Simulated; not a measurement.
# C₇H₆O₂: a spread of methods and bases

How do the results and run time of C₇H₆O₂ respond when the settings are drawn wide?

Program: an electronic-structure code, Gaussian basis. Level of theory: the settings change from run to run. These are calculated values, not measurements.

## 1. The geometry

The structure was relaxed beforehand with PBE0-D4 in a triple-zeta def2 set.

SMILES `O=C(O)c1ccccc1`, 15 atoms, charge 0, spin multiplicity 1.

Atoms are counted from 1 here; the program's logs count them from 0.

Bond lengths: O1–C2 1.204 Å, C2–O3 1.345 Å, C2–C4 1.480 Å, O3–H10 0.967 Å, C4–C5 1.392 Å, C4–C9 1.392 Å, C5–C6 1.385 Å, C5–H11 1.082 Å, C6–C7 1.388 Å, C6–H12 1.084 Å, C7–C8 1.389 Å, C7–H13 1.084 Å, C8–C9 1.383 Å, C8–H14 1.084 Å, C9–H15 1.083 Å. Angles: O1–C2–O3 122.1°, O1–C2–C4 124.8°, O3–C2–C4 113.1°, C2–O3–H10 106.0°, C2–C4–C5 122.1°, C2–C4–C9 117.9°, C5–C4–C9 120.1°, C4–C5–C6 119.8°, C4–C5–H11 119.6°, C6–C5–H11 120.6°, C5–C6–C7 120.1°, C5–C6–H12 119.9°, C7–C6–H12 120.1°, C6–C7–C8 120.2°, C6–C7–H13 119.9°, C8–C7–H13 119.9°, C7–C8–C9 119.9°, C7–C8–H14 120.1° and more.

## 2. B2PLYP/aug-cc-pVDZ

Input file in.yaml:

```yaml
crystal:
  periodic: [false, false, false]
  atoms:
    - {symbol: O, position_ang: [2.551025, -0.838918, 1.241975]}
    - {symbol: C, position_ang: [2.041903, -0.174799, 0.376581]}
    - {symbol: O, position_ang: [2.770914, 0.561806, -0.481008]}
    - {symbol: C, position_ang: [0.585214, -0.074082, 0.136293]}
    - {symbol: C, position_ang: [0.056881, 0.712068, -0.883505]}
    - {symbol: C, position_ang: [-1.314595, 0.771565, -1.066006]}
    - {symbol: C, position_ang: [-2.158325, 0.049315, -0.234150]}
    - {symbol: C, position_ang: [-1.632146, -0.735259, 0.783587]}
    - {symbol: C, position_ang: [-0.262934, -0.797491, 0.969219]}
    - {symbol: H, position_ang: [3.695198, 0.422086, -0.234427]}
    - {symbol: H, position_ang: [0.722639, 1.271904, -1.527358]}
    - {symbol: H, position_ang: [-1.727512, 1.383172, -1.859593]}
    - {symbol: H, position_ang: [-3.231583, 0.097938, -0.379525]}
    - {symbol: H, position_ang: [-2.292565, -1.298597, 1.432260]}
    - {symbol: H, position_ang: [0.173986, -1.401410, 1.755057]}
basis:
  gaussian: {orbitals: aug-cc-pVDZ}
hamiltonian: {xc: {name: B2PLYP}}
output: {forces: true}
```

Started as:

```sh
> dft run in.yaml --threads 2 --pin off --events-out ev --progress --plain --max-ram 32768MiB --backend cpu
```

Standard output:

```text
Functional definition: B2PLYP
  name "B2PLYP"
  cite "Grimme, J. Chem. Phys. 124, 034108 (2006) doi:10.1063/1.2148954"
  cite "Becke, Phys. Rev. A 38, 3098 (1988) doi:10.1103/PhysRevA.38.3098"
  cite "Lee, Yang & Parr, Phys. Rev. B 37, 785 (1988) doi:10.1103/PhysRevB.37.785"
  parameter a = 0.53
  parameter c = 0.27
  exchange = (1 - a)*b88_x + a*exact_x
  correlation = (1 - c)*lyp_c + c*(mp2_os + mp2_ss)
2615 factors; integrals over basis functions are off by at most 7.2e-4 eV
mean field evaluation 1: about -11420.5351 eV, gradient 6.5e1 eV
mean field evaluation 2: about -11420.5590 eV, gradient 6.5e1 eV
mean field evaluation 4: about -11429.8255 eV, gradient 8.5e0 eV
mean field evaluation 8: about -11429.9676 eV, gradient 8.4e-1 eV
mean field evaluation 16: about -11429.9692 eV, gradient 3.0e-4 eV
mean field -11429.96922148 eV, -420.0436213779 hartree, gradient 6.2e-6 eV, S^2 0.000000; 0 other end points of the search recorded, 0 dependent functions left out
9 core orbitals not correlated: weight in the atoms' cores, before any rotation towards them, 1.000 or more for the frozen orbitals, at most 0.000 for the correlated occupied ones
reference -11429.96946192 eV, -420.0436302140 hartree; 23, 23 occupied and 229, 229 virtual orbitals, 2615 factors
second order -44.27096931 eV of doubles, -0.00000000 eV of singles
the calculation of the forces begins
Total energy: -11441.92262363 eV, -420.4829008049 hartree
Atom 0 at     2.551025    -0.838918     1.241975 Å, force     0.561444    -0.735420     0.958345 eV/Å
Atom 1 at     2.041903    -0.174799     0.376581 Å, force    -0.581109     0.270785    -0.382318 eV/Å
Atom 2 at     2.770914     0.561806    -0.481008 Å, force     0.262573     0.451131    -0.539941 eV/Å
Atom 3 at     0.585214    -0.074082     0.136293 Å, force     0.311891    -0.010159     0.037100 eV/Å
Atom 4 at     0.056881     0.712068    -0.883505 Å, force     0.334577     0.244766    -0.277941 eV/Å
Atom 5 at    -1.314595     0.771565    -1.066006 Å, force    -0.192506     0.265622    -0.345647 eV/Å
Atom 6 at    -2.158325     0.049315    -0.234150 Å, force    -0.499200     0.020549    -0.064966 eV/Å
Atom 7 at    -1.632146    -0.735259     0.783587 Å, force    -0.301756    -0.241451     0.276473 eV/Å
Atom 8 at    -0.262934    -0.797491     0.969219 Å, force     0.212131    -0.270210     0.352924 eV/Å
Atom 9 at     3.695198     0.422086    -0.234427 Å, force     0.185127    -0.008728     0.025482 eV/Å
Atom 10 at     0.722639     1.271904    -1.527358 Å, force     0.122865     0.123931    -0.144450 eV/Å
Atom 11 at    -1.727512     1.383172    -1.859593 Å, force    -0.092925     0.135150    -0.175492 eV/Å
Atom 12 at    -3.231583     0.097938    -0.379525 Å, force    -0.239474     0.010766    -0.032300 eV/Å
Atom 13 at    -2.292565    -1.298597     1.432260 Å, force    -0.147303    -0.124236     0.142895 eV/Å
Atom 14 at     0.173986    -1.401410     1.755057 Å, force     0.063666    -0.132496     0.169837 eV/Å
Dipole moment:    -0.274052     0.192607    -0.261026 e Å
```

Wall time 53 s (2 threads of AMD EPYC 7R13, shared host); peak memory 1.3 GiB.

Largest force 1.332 eV/Å, dipole 2.04 D.

## 3. BLYP/cc-pVTZ

This run has a grid of angular degree 23, the search for lower states set to off.

Changes to in.yaml since step 2:

```diff
@@ -19,4 +19,5 @@
 basis:
-  gaussian: {orbitals: aug-cc-pVDZ}
-hamiltonian: {xc: {name: B2PLYP}}
+  gaussian: {orbitals: cc-pVTZ, final_grid: {core_spheres: 8, valence_spheres: 7, degree: 23}}
+hamiltonian: {xc: {name: BLYP}}
+scf: {lower_state_search: off}
 output: {forces: true}
```

Started as:

```sh
> dft run in.yaml --threads 2 --pin off --events-out ev --progress --plain --max-ram 32768MiB --backend cuda --devices 0, --max-vram 18GiB
```

Standard output:

```text
Functional definition: BLYP
  name "BLYP"
  cite "Becke, Phys. Rev. A 38, 3098 (1988) doi:10.1103/PhysRevA.38.3098"
  cite "Lee, Yang & Parr, Phys. Rev. B 37, 785 (1988) doi:10.1103/PhysRevB.37.785"
  parameter beta = 0.0042
  parameter a = 0.04918
  parameter b = 0.132
  parameter c = 0.2533
  parameter d = 0.349
  exchange = b88_x(beta = beta)
  correlation = lyp_c(a = a, b = b, c = c, d = d)
these checks for a lower state are left out or cut short: stability, starts, cluster_reference, orbital_swaps, neighbouring_geometries, increment
1842 factors; their error is unknown
mean field evaluation 1: about -11433.2747 eV, gradient 9.5e1 eV
mean field evaluation 2: about -11402.0895 eV, gradient 1.5e2 eV
mean field evaluation 4: about -11450.9612 eV, gradient 2.3e1 eV
mean field evaluation 8: about -11451.8800 eV, gradient 2.6e-1 eV
mean field evaluation 16: about -11451.8362 eV, gradient 1.9e-3 eV
mean field -11451.83618210 eV, -420.8472173589 hartree, gradient 4.4e-6 eV, S^2 0.000000; 0 other end points of the search recorded, 0 dependent functions left out
the calculation of the forces begins
reference -11451.83654235 eV, -420.8472305976 hartree; 32, 32 occupied and 322, 322 virtual orbitals, 1842 factors
Total energy: -11451.83654235 eV, -420.8472305976 hartree
Atom 0 at     2.551025    -0.838918     1.241975 Å, force     0.669743    -0.864090     1.126724 eV/Å
Atom 1 at     2.041903    -0.174799     0.376581 Å, force    -0.772112     0.130364    -0.222926 eV/Å
Atom 2 at     2.770914     0.561806    -0.481008 Å, force     0.186588     0.749192    -0.916195 eV/Å
Atom 3 at     0.585214    -0.074082     0.136293 Å, force     0.266463     0.006026     0.013447 eV/Å
Atom 4 at     0.056881     0.712068    -0.883505 Å, force     0.183276     0.265543    -0.315781 eV/Å
Atom 5 at    -1.314595     0.771565    -1.066006 Å, force    -0.173898     0.262754    -0.340601 eV/Å
Atom 6 at    -2.158325     0.049315    -0.234150 Å, force    -0.483256     0.020141    -0.063209 eV/Å
Atom 7 at    -1.632146    -0.735259     0.783587 Å, force    -0.271508    -0.243555     0.281470 eV/Å
Atom 8 at    -0.262934    -0.797491     0.969219 Å, force     0.073134    -0.272490     0.344776 eV/Å
Atom 9 at     3.695198     0.422086    -0.234427 Å, force     0.540425    -0.061818     0.119488 eV/Å
Atom 10 at     0.722639     1.271904    -1.527358 Å, force     0.063267     0.071776    -0.084290 eV/Å
Atom 11 at    -1.727512     1.383172    -1.859593 Å, force    -0.064431     0.089137    -0.116004 eV/Å
Atom 12 at    -3.231583     0.097938    -0.379525 Å, force    -0.155051     0.007743    -0.021862 eV/Å
Atom 13 at    -2.292565    -1.298597     1.432260 Å, force    -0.100172    -0.081310     0.093227 eV/Å
Atom 14 at     0.173986    -1.401410     1.755057 Å, force     0.037531    -0.079415     0.101737 eV/Å
Dipole moment:    -0.241961     0.191417    -0.257003 e Å
Checks for a lower state left out: stability, starts, cluster_reference, orbital_swaps, neighbouring_geometries, increment
```

Wall time 6.5 s (1 × H100 (card shared with other runs) with 2 threads of AMD EPYC 7R13, shared host); peak host memory 0.87 GiB.

Largest force 1.570 eV/Å, dipole 1.93 D.

## 4. wB97X/def2-mTZVPP

Set apart from the defaults: unrestricted orbitals, atoms shaken by 0.15 Å, density fitting with def2-universal-jkfit.

Input file in.yaml:

```yaml
crystal:
  periodic: [false, false, false]
  atoms:
    - {symbol: O, position_ang: [2.615134, -0.770417, 1.222575]}
    - {symbol: C, position_ang: [2.271759, -0.250809, 0.320857]}
    - {symbol: O, position_ang: [2.469389, 0.353749, -0.495108]}
    - {symbol: C, position_ang: [0.373637, 0.031225, 0.277716]}
    - {symbol: C, position_ang: [-0.206405, 0.639541, -0.738571]}
    - {symbol: C, position_ang: [-1.202992, 0.714668, -1.124584]}
    - {symbol: C, position_ang: [-2.255446, -0.014216, -0.283626]}
    - {symbol: C, position_ang: [-1.540434, -0.892645, 0.770251]}
    - {symbol: C, position_ang: [-0.316960, -0.745485, 0.711687]}
    - {symbol: H, position_ang: [3.498273, 0.535746, -0.176302]}
    - {symbol: H, position_ang: [0.657039, 1.253148, -1.517384]}
    - {symbol: H, position_ang: [-1.324608, 1.161752, -1.739168]}
    - {symbol: H, position_ang: [-3.295471, -0.083201, -0.528982]}
    - {symbol: H, position_ang: [-2.372900, -1.506819, 1.398106]}
    - {symbol: H, position_ang: [0.182893, -1.320421, 1.897241]}
basis:
  gaussian: {orbitals: def2-mTZVPP, fitting: {mean_field: def2-universal-jkfit}}
magnetization: {spin_polarized: true, initial_magnetization: 0}
hamiltonian: {xc: {name: wB97X}}
output: {forces: true}
```

Started as:

```sh
> dft run in.yaml --threads 2 --pin off --events-out ev --progress --plain --max-ram 32768MiB --backend cpu
```

Standard output:

```text
Functional definition: wB97X
  name "wB97X"
  cite "Chai & Head-Gordon, J. Chem. Phys. 128, 084106 (2008) doi:10.1063/1.2834918"
  cite "Becke, J. Chem. Phys. 107, 8554 (1997) doi:10.1063/1.475007"
  parameter omega = 0.3/bohr
  parameter cx = 0.157706
  parameter cx1 = 0.726479
  parameter cx2 = 1.04760
  parameter cx3 = -5.70635
  parameter cx4 = 13.2794
  parameter css1 = -4.33879
  parameter css2 = 18.2308
  parameter css3 = -31.7430
  parameter css4 = 17.2901
  parameter cos1 = 2.37031
  parameter cos2 = -11.3995
  parameter cos3 = 6.58405
  parameter cos4 = -3.78132
  # The coefficients of nought are those of the uniform gas.
  exchange = spin_sum(e_x_unif_sr(omega)*poly(b97_u_x, 1 - cx, cx1, cx2, cx3, cx4)) + cx*exact_x_sr(omega)
      + exact_x_lr(omega)
  correlation = spin_sum(e_c_pw_same_spin*poly(b97_u_same, 1, css1, css2, css3, css4))
      + integral(e_c_pw_opposite_spin*poly(b97_u_opposite, 1, cos1, cos2, cos3, cos4))
787 factors; integrals over basis functions are off by at most 8.8e-1 eV
787 factors; integrals over basis functions are off by at most 5.2e-6 eV
mean field evaluation 1: about -11413.5702 eV, gradient 6.3e1 eV
mean field evaluation 2: about -11411.5420 eV, gradient 6.6e1 eV
mean field evaluation 4: about -11430.1500 eV, gradient 4.6e0 eV
mean field evaluation 8: about -11430.2563 eV, gradient 1.5e-1 eV
mean field evaluation 16: about -11430.2566 eV, gradient 2.2e-4 eV
mean field -11430.25657559 eV, -420.0541814469 hartree, gradient 6.1e-5 eV, S^2 0.000000; 1 other end points of the search recorded, 0 dependent functions left out
the calculation of the forces begins
reference -11430.25654411 eV, -420.0541802900 hartree; 32, 32 occupied and 179, 179 virtual orbitals, 787 factors
Total energy: -11430.25654411 eV, -420.0541802900 hartree
Atom 0 at     2.615134    -0.770417     1.222575 Å, force     5.306964    -5.859179     9.121872 eV/Å
Atom 1 at     2.271759    -0.250809     0.320857 Å, force   -18.631517   -12.520457    17.520165 eV/Å
Atom 2 at     2.469389     0.353749    -0.495108 Å, force    13.249688    19.219265   -24.059310 eV/Å
Atom 3 at     0.373637     0.031225     0.277716 Å, force    16.058490    10.590050    -7.404380 eV/Å
Atom 4 at    -0.206405     0.639541    -0.738571 Å, force    34.835462     3.448014     4.742112 eV/Å
Atom 5 at    -1.202992     0.714668    -1.124584 Å, force   -29.185468   -15.552300    13.687742 eV/Å
Atom 6 at    -2.255446    -0.014216    -0.283626 Å, force     4.454161    -1.978706     1.151475 eV/Å
Atom 7 at    -1.540434    -0.892645     0.770251 Å, force   -17.434541     1.156207    -3.565185 eV/Å
Atom 8 at    -0.316960    -0.745485     0.711687 Å, force    -1.101779   -16.512226    17.457179 eV/Å
Atom 9 at     3.498273     0.535746    -0.176302 Å, force    -0.966474     0.618611    -2.564290 eV/Å
Atom 10 at     0.657039     1.253148    -1.517384 Å, force    -2.002021    -1.348819     2.178535 eV/Å
Atom 11 at    -1.324608     1.161752    -1.739168 Å, force    -6.383830    16.664790   -23.780050 eV/Å
Atom 12 at    -3.295471    -0.083201    -0.528982 Å, force    -0.472293     0.146482     0.104666 eV/Å
Atom 13 at    -2.372900    -1.506819     1.398106 Å, force     3.024951     1.209735    -1.259737 eV/Å
Atom 14 at     0.182893    -1.320421     1.897241 Å, force    -0.751793     0.718533    -3.330794 eV/Å
Dipole moment:     0.410081     0.295087    -0.391670 e Å
```

Run time: 27 s. Hardware: 2 threads of AMD EPYC 7R13, shared host; peak memory 1.1 GiB.

Largest force 35.791 eV/Å, dipole 3.07 D, ⟨S²⟩ 0.000.

## 5. revPBE0/6-31G*

Set apart from the defaults: a point charge of -1.00 e beside it, relativity set to none.

Input file in.yaml:

```yaml
crystal:
  periodic: [false, false, false]
  atoms:
    - {symbol: O, position_ang: [2.551025, -0.838918, 1.241975]}
    - {symbol: C, position_ang: [2.041903, -0.174799, 0.376581]}
    - {symbol: O, position_ang: [2.770914, 0.561806, -0.481008]}
    - {symbol: C, position_ang: [0.585214, -0.074082, 0.136293]}
    - {symbol: C, position_ang: [0.056881, 0.712068, -0.883505]}
    - {symbol: C, position_ang: [-1.314595, 0.771565, -1.066006]}
    - {symbol: C, position_ang: [-2.158325, 0.049315, -0.234150]}
    - {symbol: C, position_ang: [-1.632146, -0.735259, 0.783587]}
    - {symbol: C, position_ang: [-0.262934, -0.797491, 0.969219]}
    - {symbol: H, position_ang: [3.695198, 0.422086, -0.234427]}
    - {symbol: H, position_ang: [0.722639, 1.271904, -1.527358]}
    - {symbol: H, position_ang: [-1.727512, 1.383172, -1.859593]}
    - {symbol: H, position_ang: [-3.231583, 0.097938, -0.379525]}
    - {symbol: H, position_ang: [-2.292565, -1.298597, 1.432260]}
    - {symbol: H, position_ang: [0.173986, -1.401410, 1.755057]}
basis:
  gaussian: {orbitals: "6-31G*", point_charges: [{charge: -1.00, position_ang: [7.792, 0.418, 0.306]}]}
hamiltonian: {xc: {name: revPBE0}, pseudopotentials: {relativity: none}}
output: {forces: true}
```

Same command.

Standard output:

```text
Functional definition: revPBE0
  name "revPBE0"
  cite "Zhang & Yang, Phys. Rev. Lett. 80, 890 (1998) doi:10.1103/PhysRevLett.80.890"
  cite "Adamo & Barone, J. Chem. Phys. 110, 6158 (1999) doi:10.1063/1.478522"
  cite "Perdew, Burke & Ernzerhof, Phys. Rev. Lett. 77, 3865 (1996) doi:10.1103/PhysRevLett.77.3865"
  parameter a = 0.25
  parameter kappa = 1.245
  parameter beta = 0.06672455060314922
  exchange = (1 - a)*pbe_x(kappa = kappa, mu = beta*pi^2/3) + a*exact_x
  correlation = pbe_c(beta = beta)
1454 factors; integrals over basis functions are off by at most 8.0e-4 eV
mean field evaluation 1: about -11438.0804 eV, gradient 6.1e1 eV
mean field evaluation 2: about -11434.1520 eV, gradient 7.9e1 eV
mean field evaluation 4: about -11445.6451 eV, gradient 4.8e0 eV
mean field evaluation 8: about -11446.1624 eV, gradient 5.5e-1 eV
mean field evaluation 16: about -11446.1632 eV, gradient 4.6e-4 eV
mean field -11446.16315959 eV, -420.6387376268 hartree, gradient 9.5e-6 eV, S^2 0.000000; 0 other end points of the search recorded, 0 dependent functions left out
the calculation of the forces begins
reference -11446.16318309 eV, -420.6387384905 hartree; 32, 32 occupied and 115, 115 virtual orbitals, 1454 factors
Total energy: -11446.16318309 eV, -420.6387384905 hartree
Atom 0 at     2.551025    -0.838918     1.241975 Å, force     0.040816    -0.541031     0.668217 eV/Å
Atom 1 at     2.041903    -0.174799     0.376581 Å, force     0.440161     0.372843    -0.423418 eV/Å
Atom 2 at     2.770914     0.561806    -0.481008 Å, force    -0.410555     0.118397    -0.190844 eV/Å
Atom 3 at     0.585214    -0.074082     0.136293 Å, force     0.056819     0.007681    -0.003996 eV/Å
Atom 4 at     0.056881     0.712068    -0.883505 Å, force     0.177124     0.160437    -0.186324 eV/Å
Atom 5 at    -1.314595     0.771565    -1.066006 Å, force    -0.151329     0.161872    -0.213793 eV/Å
Atom 6 at    -2.158325     0.049315    -0.234150 Å, force    -0.340502     0.012320    -0.042365 eV/Å
Atom 7 at    -1.632146    -0.735259     0.783587 Å, force    -0.219302    -0.152186     0.171535 eV/Å
Atom 8 at    -0.262934    -0.797491     0.969219 Å, force     0.113760    -0.160737     0.208353 eV/Å
Atom 9 at     3.695198     0.422086    -0.234427 Å, force     0.536518    -0.007372     0.071148 eV/Å
Atom 10 at     0.722639     1.271904    -1.527358 Å, force     0.081770     0.044655    -0.048042 eV/Å
Atom 11 at    -1.727512     1.383172    -1.859593 Å, force    -0.052464     0.077998    -0.100868 eV/Å
Atom 12 at    -3.231583     0.097938    -0.379525 Å, force    -0.139019     0.005493    -0.017597 eV/Å
Atom 13 at    -2.292565    -1.298597     1.432260 Å, force    -0.087848    -0.071809     0.082628 eV/Å
Atom 14 at     0.173986    -1.401410     1.755057 Å, force     0.057478    -0.050267     0.067717 eV/Å
Dipole moment:     0.046911     0.199145    -0.241237 e Å
```

Wall time 4.4 s (2 threads of AMD EPYC 7R13, shared host); peak memory 0.42 GiB.

Largest force 0.861 eV/Å, dipole 1.52 D.

## 6. r2SCAN0/def2-SVPD

Set apart from the defaults: multiplicity 3.

Changes to in.yaml since step 5:

```diff
@@ -19,4 +19,4 @@
 basis:
-  gaussian: {orbitals: "6-31G*", point_charges: [{charge: -1.00, position_ang: [7.792, 0.418, 0.306]}]}
-hamiltonian: {xc: {name: revPBE0}, pseudopotentials: {relativity: none}}
-output: {forces: true}
+  gaussian: {orbitals: def2-SVPD}
+magnetization: {spin_polarized: true, initial_magnetization: 2}
+hamiltonian: {xc: {name: r2SCAN0}}
```

The command is unchanged.

Standard output:

```text
Functional definition: r2SCAN0
  name "r2SCAN0"
  cite "Bursch, Neugebauer, Ehlert & Grimme, J. Chem. Phys. 156, 134105 (2022) doi:10.1063/5.0086040"
  cite "Furness, Kaplan, Ning, Perdew & Sun, J. Phys. Chem. Lett. 11, 8208 (2020) doi:10.1021/acs.jpclett.0c02405"
  cite "Furness, Kaplan, Ning, Perdew & Sun, J. Phys. Chem. Lett. 11, 9248 (2020) doi:10.1021/acs.jpclett.0c03077"
  parent r2scan
  parameter a = 0.25
  parameter k0 = 0.174
  parameter k1 = 0.065
  parameter a1 = 4.9479
  exchange = (1 - a)*r2scan_x(k0 = k0, k1 = k1, a1 = a1) + a*exact_x
  correlation = r2scan_c
1937 factors; their error is unknown
mean field evaluation 1: about -11423.6659 eV, gradient 4.4e1 eV
mean field evaluation 2: about -11410.8296 eV, gradient 6.8e1 eV
mean field evaluation 4: about -11431.5916 eV, gradient 7.5e0 eV
mean field evaluation 8: about -11431.9583 eV, gradient 4.8e-1 eV
mean field evaluation 16: about -11431.9934 eV, gradient 1.3e-1 eV
mean field evaluation 32: about -11431.9372 eV, gradient 2.8e-4 eV
mean field evaluation 64: about -11431.9130 eV, gradient 1.4e0 eV
mean field -11431.96951772 eV, -420.1171309088 hartree, gradient 9.7e-6 eV, S^2 2.096601; 4 other end points of the search recorded, 0 dependent functions left out
reference -11431.96953407 eV, -420.1171315098 hartree; 33, 31 occupied and 201, 203 virtual orbitals, 1937 factors
Total energy: -11431.96953407 eV, -420.1171315098 hartree
```

Wall time 91 s (2 threads of AMD EPYC 7R13, shared host); peak memory 1.6 GiB.

⟨S²⟩ 2.097.

## 7. revPBE/aug-cc-pVTZ

Set apart from the defaults: unrestricted orbitals, high accuracy.

Changes to in.yaml since step 6:

```diff
@@ -19,4 +19,5 @@
 basis:
-  gaussian: {orbitals: def2-SVPD}
-magnetization: {spin_polarized: true, initial_magnetization: 2}
-hamiltonian: {xc: {name: r2SCAN0}}
+  gaussian: {orbitals: aug-cc-pVTZ}
+magnetization: {spin_polarized: true, initial_magnetization: 0}
+hamiltonian: {xc: {name: revPBE}}
+accuracy: high
```

Started as:

```sh
> dft run in.yaml --threads 2 --pin off --events-out ev --progress --plain --max-ram 32768MiB --backend cuda --devices 0, --max-vram 18GiB
```

Standard output:

```text
Functional definition: revPBE
  name "revPBE"
  cite "Zhang & Yang, Phys. Rev. Lett. 80, 890 (1998) doi:10.1103/PhysRevLett.80.890"
  cite "Perdew, Burke & Ernzerhof, Phys. Rev. Lett. 77, 3865 (1996) doi:10.1103/PhysRevLett.77.3865"
  parameter kappa = 1.245
  parameter beta = 0.06672455060314922
  exchange = pbe_x(kappa = kappa, mu = beta*pi^2/3)
  correlation = pbe_c(beta = beta)
8264 factors; integrals over basis functions are off by at most 1.4e-8 eV
mean field evaluation 1: about -11432.7820 eV, gradient 6.7e1 eV
mean field evaluation 2: about -11392.7303 eV, gradient 1.1e2 eV
mean field evaluation 4: about -11450.6534 eV, gradient 2.1e1 eV
mean field evaluation 8: about -11452.2220 eV, gradient 4.8e-1 eV
mean field evaluation 16: about -11452.2229 eV, gradient 3.3e-4 eV
mean field -11452.22292122 eV, -420.8614297593 hartree, gradient 9.5e-9 eV, S^2 0.000000; 0 other end points of the search recorded, 0 dependent functions left out
reference -11452.22293069 eV, -420.8614301075 hartree; 32, 32 occupied and 520, 520 virtual orbitals, 8264 factors
Total energy: -11452.22293069 eV, -420.8614301075 hartree
```

It took 20 s on 1 × H100 (card shared with other runs) with 2 threads of AMD EPYC 7R13, shared host; peak host memory 2.1 GiB.

⟨S²⟩ 0.000.

(Part 1 of 2 ends here.)
